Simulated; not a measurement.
# Cu: altered inputs and their outcomes, part 2 of 3

Aim, for Cu: alter the input in ways that users do by mistake, and trace each outcome to its cause.

DFT PBE, scalar-relativistic, plane waves, PAW.

The input of step 2, to which the differences refer:

```yaml
crystal:
  lattice:
    - [-1.44279332, 1.44279332, 1.37608145]
    - [1.44279332, -1.44279332, 1.37608145]
    - [1.44279332, 1.44279332, -1.37608145]
  atoms:
    - { symbol: Cu, position: [0.0, 0.0, 0.0] }
basis:
  ecutwfc: 420
kpoints:
  mp_grid: { grid: [20, 20, 20] }
hamiltonian:
  xc: pbe
scf:
  occupations: { method: gaussian, width: 0.1 }
output:
  forces: true
  stress: true
  eigenvalues: true
  populations: true
```

## 4. The cure for trial 1

The input, input.yaml:

```yaml
crystal:
  lattice:
    - [-1.44279332, 1.44279332, 1.37608145]
    - [1.44279332, -1.44279332, 1.37608145]
    - [1.44279332, 1.44279332, -1.37608145]
  atoms:
    - { symbol: Cu, position: [0.0069619972, -0.095549626, -0.0462522114] }
basis:
  ecutwfc: 420
kpoints:
  mp_grid: { grid: [10, 10, 10] }
hamiltonian:
  xc: pbe
scf:
  occupations: { method: gaussian, width: 0.1 }
output:
  forces: true
  stress: true
  eigenvalues: true
relax:
  adjacent_minimum: "off"
  f_tol: 0.005
  max_steps: 100
  cell: { stress_tol: 0.05 }
```

On the command line:

```bash
$ dft run input.yaml --threads 1 --pin off --max-ram 2560MiB --backend cpu --events-out ev --progress --plain --runs-dir out
```

The program printed:

```text
Warning: RAYON_NUM_THREADS=1 ignored (pool sized by the plan → 1); use --threads N
Engine: dft, x86_64-unknown-linux-gnu
Pseudopotentials: kind: paw
Pseudopotential: Cu, paw, valence charge 19, recommended cutoff 420 eV (normal), Cu.paw
Functional definition: PBE
  parameter kappa = 0.804
  parameter beta = 0.06672455060314922
  exchange = pbe_x(kappa = kappa, mu = beta*pi^2/3)
  correlation = pbe_c(beta = beta)
Crystal: 1 atoms, lattice volume = 11.458 Å³
Basis set: ecut = 420 eV, 225 PW (Γ), exchange–correlation on 36×36×36 points (8 copies of the dense FFT grid, shifted against one another)
Bands: 14, of which v1, the nominal top of the filled ones, is band 10 counted from 1 (9 counted from 0)
Symmetry: 16 space group operations
Space group: I4/mmm (ITA 139), of the structure as read, at distance tolerance 2.3e-5 Å
k-points: 102 of 1000
Non-local potential: Cu, projectors of the file, l = 0: 3, l = 1: 2, l = 2: 3, l = 3: 1
PAW form: soft (Blöchl's): semilocal exchange-correlation on the pseudo side does not see the compensation charge
PAW one-centre angular grid: Cu, 590 points (default); XC on 64 Gauss nodes
Initial density: superposition of atomic densities (neutral atoms: chi_scale 0, normalization atom), corrected by the library's trained network
Initial wavefunctions: pseudopotential atomic-orbital guess
Functional: x = pbe(κ = 0.804, μ = 0.2195149727645171), c = pbe(β = 0.06672455060314922)
SCF iter   1: F=—  HF=-6625.106561 eV  |F-HF|=—  |Δ(HF+E_count)|=         —  Δρ=2.32e-3  dr2=3.03e-4  ethr=1.77e-3  ⟨swp⟩=5.3  Hψ=7163  notcnv=0
preconditioner: auto → none  [metal: Δε(μ)=0.030 eV  Ē_g=17.601 eV  σ=0.100 eV  W_gap=0.17  n_scr=0 (ndim 8)  ℏωp=36.4 eV  f_vac=0.000  D(μ)=0.88/eV (n_scr^D=12)]
SCF iter   2: F=—  HF=-6625.106639 eV  |F-HF|=—  |Δ(HF+E_count)|=   7.83e-5  Δρ=4.91e-4  dr2=4.73e-6  ethr=1.59e-6  ⟨swp⟩=2.1  Hψ=2871  notcnv=0
SCF iter   3: F=—  HF=-6625.106650 eV  |F-HF|=—  |Δ(HF+E_count)|=   1.05e-5  Δρ=3.18e-4  dr2=3.79e-6  ethr=2.49e-8  ⟨swp⟩=2.0  Hψ=2332  notcnv=0
iter 4 did not close the SCF: its close was put off for the readings that it lacked (scf_convergence_deferred on its scf_iter line)
SCF iter   4: F=-6625.106654 eV  HF=-6625.106654 eV  |F-HF|=1.97e-9  |Δ(HF+E_count)|=   4.46e-6  Δρ=8.44e-6  dr2=3.96e-9  ethr=2.00e-8  ⟨swp⟩=2.3  Hψ=1761  notcnv=0
iter 5 did not close the SCF: its close was put off for the readings that it lacked (scf_convergence_deferred on its scf_iter line)
SCF iter   5: F=-6625.106654 eV  HF=-6625.106654 eV  |F-HF|=4.81e-10  |Δ(HF+E_count)|=  1.11e-10  Δρ=2.89e-6  dr2=2.33e-10  ethr=2.09e-11  ⟨swp⟩=2.0  Hψ=2270  notcnv=0
SCF iter   6: F=-6625.106654 eV  HF=-6625.106654 eV  |F-HF|=9.09e-13  |Δ(HF+E_count)|=  5.97e-10  Δρ=2.55e-7  dr2=1.97e-12  ethr=1.23e-12  ⟨swp⟩=2.3  Hψ=4277  notcnv=0
SCF 1 converged in 6 iterations: F = -6625.106654 eV  dr2 = 1.97e-12
relax step   1: F+E_penalty+E_count = -6625.10665409 eV  Δ(F+E_penalty+E_count) = +0.000e0 eV  max|allowed force component| = 0.000e0 eV/Å  Δτ_max = 0.0000 Å  P = +7.273 GPa  Ω = 11.458 Å³  (6 SCF iters, dr2 threshold 1.00e-7 eV, accepted)
Crystal: 1 atoms, lattice volume = 11.715 Å³
Initial density: handed on by an earlier stage of this run
Initial wavefunctions: those handed on with the density
iter 1 solved again at ethr=3.08e-5 eV; its pass at ethr=3.10e-3 eV (dr2=5.84e-3 eV) is discarded
SCF iter   1: F=—  HF=-6625.116750 eV  |F-HF|=—  |Δ(HF+E_count)|=         —  Δρ=8.84e-3  dr2=5.89e-3  ethr=3.08e-5  ⟨swp⟩=1.0  Hψ=9235  notcnv=0
preconditioner: auto → none  [metal: Δε(μ)=0.035 eV  Ē_g=17.394 eV  σ=0.100 eV  W_gap=0.20  n_scr=0 (ndim 8)  ℏωp=36.0 eV  f_vac=0.000  D(μ)=0.91/eV (n_scr^D=12)]
SCF iter   2: F=—  HF=-6625.115549 eV  |F-HF|=—  |Δ(HF+E_count)|=   1.20e-3  Δρ=7.07e-4  dr2=3.54e-5  ethr=3.08e-5  ⟨swp⟩=2.1  Hψ=1937  notcnv=0
SCF iter   3: F=—  HF=-6625.115500 eV  |F-HF|=—  |Δ(HF+E_count)|=   4.86e-5  Δρ=4.87e-4  dr2=2.34e-5  ethr=1.86e-7  ⟨swp⟩=2.0  Hψ=2310  notcnv=0
SCF iter   4: F=—  HF=-6625.115494 eV  |F-HF|=—  |Δ(HF+E_count)|=   6.56e-6  Δρ=5.42e-5  dr2=8.95e-8  ethr=1.23e-7  ⟨swp⟩=2.2  Hψ=2000  notcnv=0
iter 5 did not close the SCF: its close was put off for the readings that it lacked (scf_convergence_deferred on its scf_iter line)
SCF iter   5: F=-6625.115494 eV  HF=-6625.115494 eV  |F-HF|=6.68e-10  |Δ(HF+E_count)|=   2.57e-7  Δρ=2.97e-6  dr2=5.83e-10  ethr=4.71e-10  ⟨swp⟩=2.0  Hψ=2397  notcnv=0
SCF iter   6: F=-6625.115494 eV  HF=-6625.115494 eV  |F-HF|=3.64e-12  |Δ(HF+E_count)|=  1.47e-10  Δρ=2.67e-7  dr2=3.09e-12  ethr=3.07e-12  ⟨swp⟩=1.8  Hψ=3911  notcnv=0
SCF 2 converged in 6 iterations: F = -6625.115494 eV  dr2 = 3.09e-12
relax step   2: F+E_penalty+E_count = -6625.11549415 eV  Δ(F+E_penalty+E_count) = -8.840e-3 eV  max|allowed force component| = 0.000e0 eV/Å  Δτ_max = 0.0000 Å  P = +3.696 GPa  Ω = 11.715 Å³  energy of the carried Pulay correction = -2.214e-4 eV  (6 SCF iters, dr2 threshold 1.00e-7 eV, accepted)
Crystal: 1 atoms, lattice volume = 12.014 Å³
iter 1 solved again at ethr=4.27e-5 eV; its pass at ethr=3.10e-3 eV (dr2=8.11e-3 eV) is discarded
SCF iter   1: F=—  HF=-6625.121631 eV  |F-HF|=—  |Δ(HF+E_count)|=         —  Δρ=1.03e-2  dr2=8.23e-3  ethr=4.27e-5  ⟨swp⟩=1.0  Hψ=9387  notcnv=0
preconditioner: auto → none  [metal: Δε(μ)=0.033 eV  Ē_g=17.122 eV  σ=0.100 eV  W_gap=0.19  n_scr=0 (ndim 8)  ℏωp=35.5 eV  f_vac=0.000  D(μ)=0.88/eV (n_scr^D=12)]
SCF iter   2: F=—  HF=-6625.119972 eV  |F-HF|=—  |Δ(HF+E_count)|=   1.66e-3  Δρ=9.00e-4  dr2=5.63e-5  ethr=4.27e-5  ⟨swp⟩=2.1  Hψ=1957  notcnv=0
SCF iter   3: F=—  HF=-6625.119905 eV  |F-HF|=—  |Δ(HF+E_count)|=   6.72e-5  Δρ=6.03e-4  dr2=3.54e-5  ethr=2.96e-7  ⟨swp⟩=2.0  Hψ=2298  notcnv=0
SCF iter   4: F=—  HF=-6625.119896 eV  |F-HF|=—  |Δ(HF+E_count)|=   9.39e-6  Δρ=6.32e-5  dr2=1.27e-7  ethr=1.87e-7  ⟨swp⟩=2.1  Hψ=1996  notcnv=0
iter 5 did not close the SCF: its close was put off for the readings that it lacked (scf_convergence_deferred on its scf_iter line)
SCF iter   5: F=-6625.119896 eV  HF=-6625.119896 eV  |F-HF|=9.18e-10  |Δ(HF+E_count)|=   3.01e-7  Δρ=4.62e-6  dr2=1.26e-9  ethr=6.70e-10  ⟨swp⟩=2.0  Hψ=2398  notcnv=0
SCF iter   6: F=-6625.119896 eV  HF=-6625.119896 eV  |F-HF|=1.00e-11  |Δ(HF+E_count)|=  1.76e-10  Δρ=4.87e-7  dr2=7.68e-12  ethr=6.62e-12  ⟨swp⟩=1.7  Hψ=4208  notcnv=0
SCF 3 converged in 6 iterations: F = -6625.119896 eV  dr2 = 7.68e-12
relax step   3: F+E_penalty+E_count = -6625.11989585 eV  Δ(F+E_penalty+E_count) = -4.402e-3 eV  max|allowed force component| = 0.000e0 eV/Å  Δτ_max = 0.0000 Å  P = +0.127 GPa  Ω = 12.014 Å³  energy of the carried Pulay correction = -4.748e-4 eV  (6 SCF iters, dr2 threshold 1.00e-7 eV, accepted)
[... 12 lines left out ...]
relax step   4: F+E_penalty+E_count = -6625.12087911 eV  Δ(F+E_penalty+E_count) = -9.833e-4 eV  max|allowed force component| = 0.000e0 eV/Å  Δτ_max = 0.0000 Å  P = -0.581 GPa  Ω = 12.082 Å³  energy of the carried Pulay correction = -5.341e-4 eV  (6 SCF iters, dr2 threshold 1.00e-7 eV, accepted)
[... 13 lines left out ...]
relax step   5: F+E_penalty+E_count = -6625.12191761 eV  Δ(F+E_penalty+E_count) = -1.038e-3 eV  max|allowed force component| = 0.000e0 eV/Å  Δτ_max = 0.0000 Å  P = -0.240 GPa  Ω = 12.056 Å³  energy of the carried Pulay correction = -5.161e-4 eV  (6 SCF iters, dr2 threshold 1.00e-7 eV, accepted)
[... 12 lines left out ...]
relax step   6: F+E_penalty+E_count = -6625.12203250 eV  Δ(F+E_penalty+E_count) = -1.149e-4 eV  max|allowed force component| = 0.000e0 eV/Å  Δτ_max = 0.0000 Å  P = -0.010 GPa  Ω = 12.038 Å³  energy of the carried Pulay correction = -5.024e-4 eV  (6 SCF iters, dr2 threshold 1.00e-7 eV, accepted)
[... 10 lines left out ...]
relax step   7: F+E_penalty+E_count = -6625.12244159 eV  Δ(F+E_penalty+E_count) = -4.091e-4 eV  max|allowed force component| = 0.000e0 eV/Å  Δτ_max = 0.0000 Å  P = -0.034 GPa  Ω = 12.038 Å³  stress off target by 6.85e-2 GPa  SCF on the basis re-selected at this cell (its energy is not comparable with the rows above)  (6 SCF iters)
[... 14 lines left out ...]
relax step   8: F+E_penalty+E_count = -6625.12244461 eV  Δ(F+E_penalty+E_count) = -3.029e-6 eV  max|allowed force component| = 0.000e0 eV/Å  Δτ_max = 0.0000 Å  P = +0.000 GPa  Ω = 12.036 Å³  energy of the carried Pulay correction = +1.860e-6 eV  (6 SCF iters, dr2 threshold 1.17e-8 eV, accepted)
iter 1 solved again at ethr=3.48e-10 eV; its pass at ethr=3.10e-3 eV (dr2=6.60e-8 eV) is discarded
SCF iter   1: F=—  HF=-6625.122445 eV  |F-HF|=—  |Δ(HF+E_count)|=         —  Δρ=1.03e-6  dr2=2.24e-11  ethr=3.48e-10  ⟨swp⟩=4.2  Hψ=12300  notcnv=0
preconditioner: auto → none  [metal: Δε(μ)=0.009 eV  Ē_g=16.997 eV  σ=0.100 eV  W_gap=0.05  n_scr=0 (ndim 8)  ℏωp=35.5 eV  f_vac=0.000  D(μ)=0.82/eV (n_scr^D=12)]
SCF iter   2: F=—  HF=-6625.122445 eV  |F-HF|=—  |Δ(HF+E_count)|=   3.01e-7  Δρ=6.20e-7  dr2=1.25e-11  ethr=1.00e-12  ⟨swp⟩=1.7  Hψ=1686  notcnv=0
iter 3 did not close the SCF: its close was put off for the readings that it lacked (scf_convergence_deferred on its scf_iter line)
SCF iter   3: F=-6625.122445 eV  HF=-6625.122445 eV  |F-HF|=9.09e-13  |Δ(HF+E_count)|=  1.00e-11  Δρ=2.15e-7  dr2=9.06e-13  ethr=1.00e-12  ⟨swp⟩=1.0  Hψ=1428  notcnv=0
iter 4 did not close the SCF: its close was put off for the readings that it lacked (scf_convergence_deferred on its scf_iter line)
SCF iter   4: F=-6625.122445 eV  HF=-6625.122445 eV  |F-HF|=2.73e-12  |Δ(HF+E_count)|=  2.73e-12  Δρ=6.31e-8  dr2=2.55e-13  ethr=1.00e-12  ⟨swp⟩=1.0  Hψ=1428  notcnv=0
iter 5 did not close the SCF: its close was put off for the readings that it lacked (scf_convergence_deferred on its scf_iter line)
SCF iter   5: F=-6625.122445 eV  HF=-6625.122445 eV  |F-HF|=9.09e-13  |Δ(HF+E_count)|=    0.00e0  Δρ=1.19e-8  dr2=8.40e-15  ethr=1.00e-12  ⟨swp⟩=1.0  Hψ=1428  notcnv=0
iter 6 did not close the SCF: its close was put off for the readings that it lacked (scf_convergence_deferred on its scf_iter line)
SCF iter   6: F=-6625.122445 eV  HF=-6625.122445 eV  |F-HF|=1.82e-12  |Δ(HF+E_count)|=  9.09e-13  Δρ=1.61e-9  dr2=1.72e-16  ethr=1.00e-12  ⟨swp⟩=1.0  Hψ=1428  notcnv=0
SCF iter   7: F=-6625.122445 eV  HF=-6625.122445 eV  |F-HF|=0.00e0  |Δ(HF+E_count)|=  9.09e-13  Δρ=2.52e-10  dr2=4.25e-18  ethr=1.00e-12  ⟨swp⟩=1.7  Hψ=3613  notcnv=0
SCF 9 converged in 7 iterations: F = -6625.122445 eV  dr2 = 4.25e-18
relax step   9: F+E_penalty+E_count = -6625.12244459 eV  Δ(F+E_penalty+E_count) = +2.701e-8 eV  max|allowed force component| = 0.000e0 eV/Å  Δτ_max = 0.0000 Å  P = +0.000 GPa  Ω = 12.036 Å³  stress off target by 2.50e-3 GPa  SCF on the basis re-selected at this cell (its energy is not comparable with the rows above)  (7 SCF iters)
basis re-selected at this cell: Δ(F+E_penalty+E_count) = +2.701e-8 eV, ΔP = -0.000 GPa vs the last step (what re-selecting the basis moved, of the pressure what is left beyond the Pulay correction that the steps carried, after the strain that the cell walked since its last selection, with what the two solves' SCF thresholds leave and, on support functions, any second-order correction that the steps lacked; it is no measure of the basis error at this ecutwfc). This SCF's stress stands 2.50e-3 GPa from its target on what of the cell is left free (relax.cell.stress_tol is 5.00e-2 GPa) and its largest allowed force component is 0.00e0 eV/Å (relax.f_tol is 5.00e-3 eV/Å): within both
SCF converged after 7 iterations
Free energy (F): -6625.122445 eV
Harris-Foulkes:  -6625.122445 eV  (|F-HF|=0.00e0)
Internal energy: -6625.118333 eV  (E = F + TS)
E sigma→0 (E₀):  -6625.120389 eV
Entropy (-TS):   -0.004112 eV (-4.112 meV/atom)
Fermi energy:    16.386932 eV
--- Per-component energies (eV) ---
  E_band       = -366.281740
  E_kinetic    = 299.730807
  E_local      = -4086.619148  (includes V_loc(G=0)·N_el)
  E_nonlocal   = 389.958820
  E_hartree    = 1799.058837
  E_xc         = -89.429151
  E_vxc        = -115.397433  (∫ρ·V_xc dr)
  E_paw        = -1663.004156  (= ΣΔE_a)
  E_vpaw       = -452.072746  (= ΣTr[D̂ρ^β])
  E_aug_tail   = 0.000285  (compensation charges beyond the density's cutoff)
  E_ewald      = -3274.814627
  E_smearing   = -0.004112  (= −TS)
  E_closure    = -0.000000  (closes the sum)
  Σ components = -6625.122445   (vs F -6625.122445, Δ=0.00e0)
--- Forces (eV/Å), atoms counted from 1 ---
  atom   1  Cu     0.00000000    -0.00000000    -0.00000000
  max |Σ_I F_I| component: 8.08e-27 eV/Å
--- Stress (GPa, compression-positive) ---
        0.001524       0.000000       0.000000
        0.000000       0.001524       0.000000
        0.000000       0.000000      -0.002502
  P = ⅓ Tr σ = 0.0002 GPa (0.002 kbar)
--- Band table (eV; the first three rows and the last of 102) ---
  k-point 0: bands = ["-96.1831", "-53.5036", "-53.4936", "-53.4936", "7.1031", "13.0747", "13.5090", "13.5090", "14.0409", "14.5065", "39.7326", "39.7326", "43.0960", "43.4078"]
  k-point 1: bands = ["-96.1819", "-53.5064", "-53.5035", "-53.4931", "7.4550", "13.0901", "13.4598", "13.6366", "13.9787", "14.4857", "35.8378", "40.0001", "42.1075", "42.2316"]
  k-point 2: bands = ["-96.1787", "-53.5294", "-53.5140", "-53.4918", "8.4671", "13.1079", "13.3321", "13.8805", "13.9831", "14.4343", "30.7481", "39.0094", "40.2108", "40.9840"]
  k-point 101: bands = ["-96.1592", "-53.5772", "-53.5772", "-53.5660", "11.7938", "11.8685", "14.8445", "14.8445", "14.9496", "23.1455", "23.1455", "27.2973", "28.8120", "29.3257"]
--- Relaxed structure (7 steps of the walk, 7 accepted, 2 SCFs on fresh bases) ---
  F+E_penalty+E_count = -6625.12244459 eV   max|allowed force component| = 0.000e0 eV/Å   (the final SCF, on the basis selected at the relaxed cell)
  cell:  # Å, volume = 12.0357 Å³
    - [-1.4966514922298946, 1.4966514922298946, 1.3432897362223744]
    - [1.4966514922298946, -1.4966514922298946, 1.3432897362223744]
    - [1.4966514922298946, 1.4966514922298946, -1.3432897362223744]
  atoms:
    - { symbol: Cu, position: [0.006961997199999993, -0.095549626, -0.04625221139999999] }
```

Wall time 33 s (1 thread of Intel Xeon at 2.50GHz (Skylake/Cascade Lake), shared host); peak memory 0.31 GiB.

The steps of the relaxation:

| step | E - E(step 1) (eV/cell) | largest force component (eV/Å) | pressure (GPa) | volume (Å³) |
| --- | --- | --- | --- | --- |
| 1 | 0.0000 | 0.0000 | 7.27 | 11.46 |
| 2 | -0.0088 | 0.0000 | 3.70 | 11.71 |
| 3 | -0.0132 | 0.0000 | 0.13 | 12.01 |
| 4 | -0.0142 | 0.0000 | -0.58 | 12.08 |
| 5 | -0.0153 | 0.0000 | -0.24 | 12.06 |
| 6 | -0.0154 | 0.0000 | -0.01 | 12.04 |
| 7 | -0.0158 | 0.0000 | -0.03 | 12.04 |
| 8 | -0.0158 | 0.0000 | 0.00 | 12.04 |
| 9 | -0.0158 | 0.0000 | 0.00 | 12.04 |

Step 1 is the start. Steps 7, 9 each repeat the geometry before them on a plane-wave basis chosen anew, so the energy can jump there without any move.

Lengths and angles in the start's conventional setting:

|  | before | after | change |
| --- | --- | --- | --- |
| a (Å) | 2.886 | 2.993 | +3.7 % |
| b (Å) | 2.886 | 2.993 | +3.7 % |
| c (Å) | 2.752 | 2.687 | -2.4 % |
| volume (Å³/atom) | 11.46 | 12.04 | +5.0 % |
| shortest distance (Å) | 2.461 | 2.507 | +1.9 % |
| space group (0.01 Å) | I4/mmm | I4/mmm | same |

The run keeps the 16 symmetry operations of the start, so it could not have lowered the symmetry.

Result: -6625.1204 eV/atom at zero smearing, volume 12.04 Å³/atom and no gap on the mesh.

(Part 2 of 3 ends here.)
